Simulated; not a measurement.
# WS2 (R3m): how far a G0W0 gap depends on its settings

Aim: test how the G0W0 gap of the published phase of WS2 (R3m) moves with the number of bands, the screening cutoff and the other choices.

Program: an electronic-structure code. G0W0, plane waves. Calculated at 0 K for a non-magnetic cell.

### 1 The system as given

The cell was relaxed beforehand with r2SCAN+rVV10.

Space group R3m (No. 160), trigonal; conventional cell a = 3.172 Å, c = 18.712 Å, 18.11 Å³ an atom. W has 6 S at 2.41 Å; S has 3 W at 2.41 Å.

Coordinates:

```cif
data_structure
_symmetry_space_group_name_H-M 'P 1'
_symmetry_Int_Tables_number 1
_cell_length_a 6.5007
_cell_length_b 6.5007
_cell_length_c 6.5007
_cell_angle_alpha 28.240
_cell_angle_beta 28.240
_cell_angle_gamma 28.240
_cell_volume 54.34
loop_
_atom_site_label
_atom_site_type_symbol
_atom_site_fract_x
_atom_site_fract_y
_atom_site_fract_z
_atom_site_occupancy
W1 W 0.00067 0.00067 0.00067 1
S1 S 0.25056 0.25056 0.25056 1
S2 S 0.41748 0.41748 0.41748 1
```

### 2 88 empty bands, 80 eV

The input, input.yaml:

```yaml
crystal:
  lattice:
    - [1.5858867108, 0.9156121194, 6.2374760079]
    - [-1.5858867108, 0.9156121194, 6.2374760079]
    - [0.0, -1.8312242388, 6.2374760079]
  atoms:
    - { symbol: W, position: [0.000666224, 0.000666224, 0.000666224] }
    - { symbol: S, position: [0.2505579544, 0.2505579544, 0.2505579544] }
    - { symbol: S, position: [0.4174758215, 0.4174758215, 0.4174758215] }
kpoints:
  mp_grid: { grid: [6, 6, 6] }
hamiltonian:
  xc: r2scan
scf:
  occupations: { method: fixed }
gw:
  n_empty_bands: 88
  ecut_chi: 80
  qp_bands: [v2, c2]
  qp_kpoints: band_edges
  screening: { model: contour_deformation }
```

Started as:

```sh
$ dft run input.yaml --threads 2 --pin off --max-ram 3686MiB --backend cpu --events-out ev --progress --plain --runs-dir out
```

Output:

```text
Warning: RAYON_NUM_THREADS=2 ignored (pool sized by the plan → 2); use --threads N
Engine: dft, aarch64-unknown-linux-gnu
Pseudopotentials: kind: paw
Pseudopotential: W, paw, valence charge 14, recommended cutoff 500 eV (meta_gga), W.paw
Pseudopotential: S, paw, valence charge 6, recommended cutoff 500 eV (meta_gga), S.paw
Functional definition: r2SCAN
  parameter k0 = 0.174
  parameter k1 = 0.065
  parameter a1 = 4.9479
  exchange = r2scan_x(k0 = k0, k1 = k1, a1 = a1)
  correlation = r2scan_c
Crystal: 3 atoms, lattice volume = 54.343 Å³
Basis set: ecut = 500 eV, 1373 PW (Γ), exchange–correlation on 192×192×192 points (64 copies of the dense FFT grid, shifted against one another)
Bands: 17, of which v1, the nominal top of the filled ones, is band 13 counted from 1 (12 counted from 0)
Symmetry: 6 space group operations
Space group: R3m (ITA 160), of the structure as read, at distance tolerance 3.8e-5 Å
k-points: 32 of 216 (time reversal used)
Non-local potential: W, projectors of the file, l = 0: 3, l = 1: 2, l = 2: 2, l = 3: 1
Non-local potential: S, projectors of the file, l = 0: 2, l = 1: 2, l = 2: 2
PAW form: soft (Blöchl's): semilocal exchange-correlation on the pseudo side does not see the compensation charge
PAW frozen core: W, regenerated for the run's functional (the file was generated under x = pbe(κ = 0.804, μ = 0.2195149727645171), c = pbe(β = 0.06672455060314922))
PAW frozen core: S, regenerated for the run's functional (the file was generated under x = pbe(κ = 0.804, μ = 0.2195149727645171), c = pbe(β = 0.06672455060314922))
PAW one-centre angular grid: W, 590 points (default); XC on 160 Gauss nodes
PAW one-centre angular grid: S, 302 points (default); XC on 160 Gauss nodes
Initial density: superposition of atomic densities (neutral atoms: chi_scale 0, normalization atom), corrected by the library's trained network
Initial wavefunctions: pseudopotential atomic-orbital guess
Functional: x = r2scan, c = r2scan; τ floored in thin density (d = 2e-4 eV/Å³)
SCF iter   1: F=—  HF=-12211.562156 eV  |F-HF|=—  |Δ(HF+E_count)|=         —  Δρ=7.94e-3  dr2=2.25e-2  dr2_τ=8.30e-2  ethr=1.77e-3  ⟨swp⟩=5.0  Hψ=2713  notcnv=0  defer=49
preconditioner: auto → none  [insulator: Δε(μ)=1.180 eV  Ē_g=9.256 eV  n_scr=16 (ndim 8)  ℏωp=21.4 eV  f_vac=0.021  ε∞_Penn≈6.3]
SCF iter   2: F=—  HF=-12211.637109 eV  |F-HF|=—  |Δ(HF+E_count)|=   7.50e-2  Δρ=5.93e-3  dr2=3.58e-2  dr2_τ=2.74e-3  ethr=8.67e-5  ⟨swp⟩=2.8  Hψ=1194  notcnv=0  defer=64
SCF iter   3: F=—  HF=-12211.634501 eV  |F-HF|=—  |Δ(HF+E_count)|=   2.61e-3  Δρ=3.60e-3  dr2=8.37e-3  dr2_τ=6.14e-4  ethr=8.67e-5  ⟨swp⟩=2.6  Hψ=854  notcnv=0  defer=64
SCF iter   4: F=—  HF=-12211.635135 eV  |F-HF|=—  |Δ(HF+E_count)|=   6.34e-4  Δρ=1.55e-3  dr2=4.79e-4  dr2_τ=5.08e-5  ethr=3.22e-5  ⟨swp⟩=2.1  Hψ=787  notcnv=0  defer=64
SCF iter   5: F=—  HF=-12211.635746 eV  |F-HF|=—  |Δ(HF+E_count)|=   6.11e-4  Δρ=3.81e-4  dr2=7.93e-5  dr2_τ=4.62e-6  ethr=1.84e-6  ⟨swp⟩=2.1  Hψ=914  notcnv=0  defer=64
SCF iter   6: F=—  HF=-12211.635763 eV  |F-HF|=—  |Δ(HF+E_count)|=   1.69e-5  Δρ=1.20e-4  dr2=1.26e-5  dr2_τ=6.10e-7  ethr=3.05e-7  ⟨swp⟩=2.2  Hψ=796  notcnv=0  defer=27
SCF iter   7: F=—  HF=-12211.635761 eV  |F-HF|=—  |Δ(HF+E_count)|=   1.92e-6  Δρ=4.12e-5  dr2=3.69e-7  dr2_τ=3.28e-8  ethr=4.83e-8  ⟨swp⟩=2.4  Hψ=796  notcnv=0  defer=28
SCF iter   8: F=-12211.635761 eV  HF=-12211.635761 eV  |F-HF|=2.52e-8  |Δ(HF+E_count)|=   4.68e-7  Δρ=1.01e-5  dr2=2.22e-8  dr2_τ=1.59e-9  ethr=3.85e-10  ⟨swp⟩=6.2  Hψ=2404  notcnv=0
SCF 1 converged in 8 iterations: F = -12211.635761 eV  dr2 = 2.22e-8
NSCF: frozen V_eff on 32 k-points
G₀W₀ screening: q 1/32
G₀W₀ screening: q 2/32 (q-point 6)
G₀W₀ screening: q 3/32 (q-point 7)
G₀W₀ screening: q 4/32 (q-point 8)
G₀W₀ screening: q 5/32 (q-point 11)
G₀W₀ screening: q 6/32 (q-point 20)
G₀W₀ screening: q 7/32 (q-point 21)
G₀W₀ screening: q 8/32 (q-point 22)
G₀W₀ screening: q 9/32 (q-point 24)
G₀W₀ screening: q 10/32 (q-point 2)
G₀W₀ screening: q 11/32 (q-point 3)
G₀W₀ screening: q 12/32 (q-point 5)
G₀W₀ screening: q 13/32 (q-point 9)
G₀W₀ screening: q 14/32 (q-point 10)
G₀W₀ screening: q 15/32 (q-point 12)
G₀W₀ screening: q 16/32 (q-point 15)
G₀W₀ screening: q 17/32 (q-point 16)
G₀W₀ screening: q 18/32 (q-point 17)
G₀W₀ screening: q 19/32 (q-point 18)
G₀W₀ screening: q 20/32 (q-point 19)
G₀W₀ screening: q 21/32 (q-point 23)
G₀W₀ screening: q 22/32 (q-point 25)
G₀W₀ screening: q 23/32 (q-point 26)
G₀W₀ screening: q 24/32 (q-point 28)
G₀W₀ screening: q 25/32 (q-point 29)
G₀W₀ screening: q 26/32 (q-point 30)
G₀W₀ screening: q 27/32 (q-point 31)
G₀W₀ screening: q 28/32 (q-point 4)
G₀W₀ screening: q 29/32 (q-point 13)
G₀W₀ screening: q 30/32 (q-point 14)
G₀W₀ screening: q 31/32 (q-point 27)
G₀W₀ screening: q 32/32
G₀W₀ self-energy: k 1/14
G₀W₀ self-energy: k 2/14
G₀W₀ self-energy: k 3/14
G₀W₀ self-energy: k 4/14
G₀W₀ self-energy: k 5/14
G₀W₀ self-energy: k 6/14
G₀W₀ self-energy: k 7/14
G₀W₀ self-energy: k 8/14
G₀W₀ self-energy: k 9/14
G₀W₀ self-energy: k 10/14
G₀W₀ self-energy: k 11/14
G₀W₀ self-energy: k 12/14
G₀W₀ self-energy: k 13/14
G₀W₀ self-energy: k 14/14
NSCF: frozen V_eff on 1 k-points
NSCF: frozen V_eff on 1 k-points
NSCF: frozen V_eff on 1 k-points
SCF converged after 8 iterations
Free energy (F): -12211.635761 eV
Harris-Foulkes:  -12211.635761 eV  (|F-HF|=2.52e-8)
Internal energy: -12211.635761 eV  (E = F + TS)
E sigma→0 (E₀):  -12211.635761 eV
Fermi energy:    11.270834 eV
--- Per-component energies (eV) ---
  E_band       = -215.752880
  E_kinetic    = 667.030226
  E_local      = -1812.582786  (includes V_loc(G=0)·N_el)
  E_nonlocal   = 57.801177
  E_hartree    = 721.781461
  E_xc         = -433.511554
  E_vxc        = -450.208173  (∫ρ·V_xc dr)
  E_paw        = -9812.217077  (= ΣΔE_a)
  E_vpaw       = -143.610647  (= ΣTr[D̂ρ^β])
  E_aug_tail   = -0.000048  (compensation charges beyond the density's cutoff)
  E_vtau       = 22.251629  (kinetic-family band-sum trace: ∫τ·v_τ [+ j·A + Jᵃ·Aᵃ] dr)
  E_ewald      = -1599.129677
  E_core_change = -0.807482  (= ΣΔE_core)
  E_smearing   = -0.000000  (= −TS)
  E_closure    = 0.000000  (closes the sum)
  Σ components = -12211.635761   (vs F -12211.635761, Δ=0.00e0)
--- Band table (eV; the first three rows and the last of 32) ---
  k-point 0: bands = ["-65.2839", "-28.9312", "-28.7590", "-28.7590", "-5.0597", "-3.0351", "3.4263", "7.5397", "7.5397", "8.8066", "8.8066", "9.5444", "10.0900", "13.6313", "13.6313", "13.8912", "13.8912"]
  k-point 1: bands = ["-65.2790", "-28.9137", "-28.8532", "-28.7808", "-4.5896", "-2.9000", "3.9815", "6.5289", "7.5364", "7.9838", "8.1750", "9.6061", "10.0286", "12.9519", "13.5626", "13.8247", "14.3468"]
  k-point 2: bands = ["-65.2691", "-29.0374", "-28.8785", "-28.8242", "-3.4804", "-2.5895", "4.3783", "5.5731", "6.0307", "7.2694", "8.8599", "8.8681", "9.2871", "13.1226", "13.3914", "14.8422", "15.1642"]
  k-point 31: bands = ["-65.2839", "-28.9313", "-28.7590", "-28.7590", "-4.8664", "-3.4076", "4.3882", "7.3768", "7.5246", "7.5246", "8.8375", "8.8375", "11.2708", "13.7079", "13.7079", "13.7737", "13.7737"]
--- G₀W₀: contour deformation, 7 samples at zero and on the imaginary axis and 2 off it, 216 q-points, 88 empty bands' worth ---
  eigenvalues of the whole cell's RPA ε∞ on this k-mesh (on a slab, of 1 + 4πα/V) = 5.1609, 13.2533, 13.2533; static W/v taken at q = 0 is 0.026530
  bands read: the sum over 101 bands ends inside a degenerate multiplet in 2 slots, whose members it reads at an even weight; the widest, k=13: bands 101 to 102 (counted from 1) at 1/2 each
  gw.qp_kpoints: band_edges: 14 of 32 stored k-points solved, in 1 pass; an edge of the gap read off the rows below is read off those points alone
    valence top: of the k-points left out ik 13 came nearest to being solved in a further pass, in band 13 (counted from 1, as in the quasiparticle table): it holds the edge there only if its correction is more favourable than any solved in that band by at least 0.613 eV; those differ by 0.175 eV
    conduction bottom: of the k-points left out ik 4 came nearest to being solved in a further pass, in band 14 (counted from 1, as in the quasiparticle table): it holds the edge there only if its correction is more favourable than any solved in that band by at least 0.567 eV; those differ by 0.188 eV
    ik  band        ε_KS         Σx   Σc(E_QP)       V_xc       Z   E_QP_lin       E_QP  E_QP is
     1    12      9.6061   -18.7511     2.2568   -16.4829  0.7645     9.5947     9.5947  root
     1    13     10.0286   -18.9987     1.3329   -17.7697  0.7597    10.1324    10.1326  root
     1    14     12.9519   -13.2857    -3.6898   -17.4738  0.7688    13.4539    13.4501  root
     1    15     13.5626   -14.3111    -3.8755   -18.7751  0.7557    14.1581    14.1510  root
     3    12      9.2551   -19.1731     2.2713   -16.9496  0.7642     9.3029     9.3030  root
     3    13      9.5103   -18.0859     1.6336   -16.4564  0.7642     9.5143     9.5143  root
     3    14     13.6506   -16.8378    -4.5213   -22.0231  0.7466    14.3247    14.3146  root
     3    15     13.9838   -15.2857    -4.5342   -20.3950  0.7429    14.5681    14.5589  root
     5    12      9.2131   -18.9596     2.4497   -16.4902  0.7600     9.1934     9.1934  root
     5    13      9.6807   -19.6205     1.4589   -18.2972  0.7562     9.8160     9.8163  root
     5    14     12.6474   -13.4453    -3.6267   -17.5733  0.7723    13.1523    13.1487  root
     5    15     13.4996   -14.8619    -4.2209   -19.6815  0.7564    14.1058    14.0982  root
     8    12      9.3687   -19.1537     2.4176   -16.7316  0.7609     9.3641     9.3641  root
     8    13      9.6756   -19.6318     1.4417   -18.3289  0.7560     9.8140     9.8143  root
     8    14     12.4604   -13.1452    -3.5507   -17.1714  0.7748    12.9389    12.9359  root
     8    15     13.5247   -15.0394    -4.2369   -19.8786  0.7538    14.1348    14.1269  root
     9    12      8.7784   -19.5888     2.3559   -17.2967  0.7563     8.8421     8.8421  root
     9    13      9.3833   -18.8385     1.5831   -17.3353  0.7555     9.4630     9.4632  root
     9    14     13.2698   -15.4285    -4.0864   -20.1369  0.7573    13.8993    13.8918  root
     9    15     13.3194   -14.1423    -4.0425   -18.7262  0.7614    13.8666    13.8609  root
    10    12      8.3346   -19.1176     2.7682   -16.3143  0.7455     8.2994     8.2995  root
    10    13      9.9530   -19.1088     1.2673   -17.9645  0.7633    10.0757    10.0760  root
    10    14     13.3048   -15.2668    -3.9132   -19.7522  0.7589    13.8832    13.8769  root
    10    15     14.0790   -15.9088    -4.6976   -21.2230  0.7417    14.7066    14.6956  root
    11    12      8.0527   -19.8274     2.8908   -16.9382  0.7348     8.0543     8.0543  root
    11    13     10.5681   -19.0703     0.7547   -18.4693  0.7676    10.7217    10.7220  root
    11    14     12.5310   -15.9368    -3.5769   -20.1125  0.7660    13.1350    13.1298  root
    11    15     14.0562   -12.3349    -4.3272   -17.2250  0.7682    14.6255    14.6190  root
    18    12      8.9218   -18.4929     2.3932   -16.0580  0.7589     8.8801     8.8801  root
    18    13     10.3960   -19.3635     1.1948   -18.3038  0.7628    10.5310    10.5313  root
    18    14     13.3186   -13.8008    -3.8799   -18.2271  0.7643    13.8704    13.8650  root
    18    15     13.3965   -14.1587    -3.7800   -18.5193  0.7591    13.9835    13.9771  root
    19    12      8.9986   -18.7901     2.5243   -16.2264  0.7595     8.9591     8.9592  root
    19    13      9.6662   -19.5735     1.4709   -18.2344  0.7561     9.7976     9.7979  root
    19    14     12.9525   -13.9313    -3.8059   -18.2873  0.7673    13.5075    13.5025  root
    19    15     13.5472   -14.5271    -4.2304   -19.3498  0.7612    14.1464    14.1394  root
    24    12      8.0550   -19.8271     2.8897   -16.9389  0.7349     8.0566     8.0566  root
    24    13     10.5688   -19.0744     0.7553   -18.4731  0.7676    10.7226    10.7229  root
    24    14     12.5310   -15.9364    -3.5769   -20.1121  0.7660    13.1349    13.1298  root
    24    15     14.0409   -12.2995    -4.3232   -17.1811  0.7684    14.6056    14.5993  root
    26    12      8.8298   -20.3236     1.9182   -18.5629  0.7616     8.9870     8.9874  root
    26    13     11.1200   -19.4607     0.8526   -18.7711  0.7658    11.2827    11.2831  root
    26    14     13.6814   -13.7640    -3.9945   -18.3864  0.7650    14.3164    14.3092  root
    26    15     13.6814   -13.7640    -3.9945   -18.3864  0.7650    14.3164    14.3092  root
    27    12      8.8398   -18.6813     2.3762   -16.2776  0.7600     8.8124     8.8124  root
    27    13     10.4229   -19.3216     1.1439   -18.3166  0.7630    10.5615    10.5618  root
    27    14     13.4269   -13.9127    -3.9305   -18.4057  0.7637    13.9954    13.9894  root
    27    15     13.4764   -14.2682    -3.8048   -18.6591  0.7577    14.0692    14.0625  root
    29    12      8.7597   -18.6738     2.4038   -16.2397  0.7595     8.7293     8.7293  root
    29    13     10.4552   -19.3670     1.1186   -18.3914  0.7631    10.5979    10.5982  root
    29    14     13.3984   -14.1845    -3.7682   -18.5341  0.7591    13.9862    13.9798  root
    29    15     13.5831   -13.9968    -4.1014   -18.6877  0.7662    14.1792    14.1726  root
    31    12      8.8375   -20.3286     1.9095   -18.5779  0.7617     8.9959     8.9963  root
    31    13     11.2708   -19.6205     0.7464   -19.0531  0.7656    11.4496    11.4500  root
    31    14     13.7079   -13.7486    -3.9971   -18.3688  0.7641    14.3381    14.3309  root
    31    15     13.7079   -13.7486    -3.9971   -18.3688  0.7641    14.3381    14.3309  root
```

Wall time 6 min (2 threads of Arm Neoverse V2, shared host); peak memory 0.76 GiB.

With 88 empty bands and 80 eV for the screening, the 6×6×6 mesh shows 1.19 eV for r2SCAN and 1.49 eV for the quasiparticles (+0.30 eV). The renormalisation factors Z of the two edge bands lie between 0.75 and 0.77.

(Continued in part 2 of 2.)
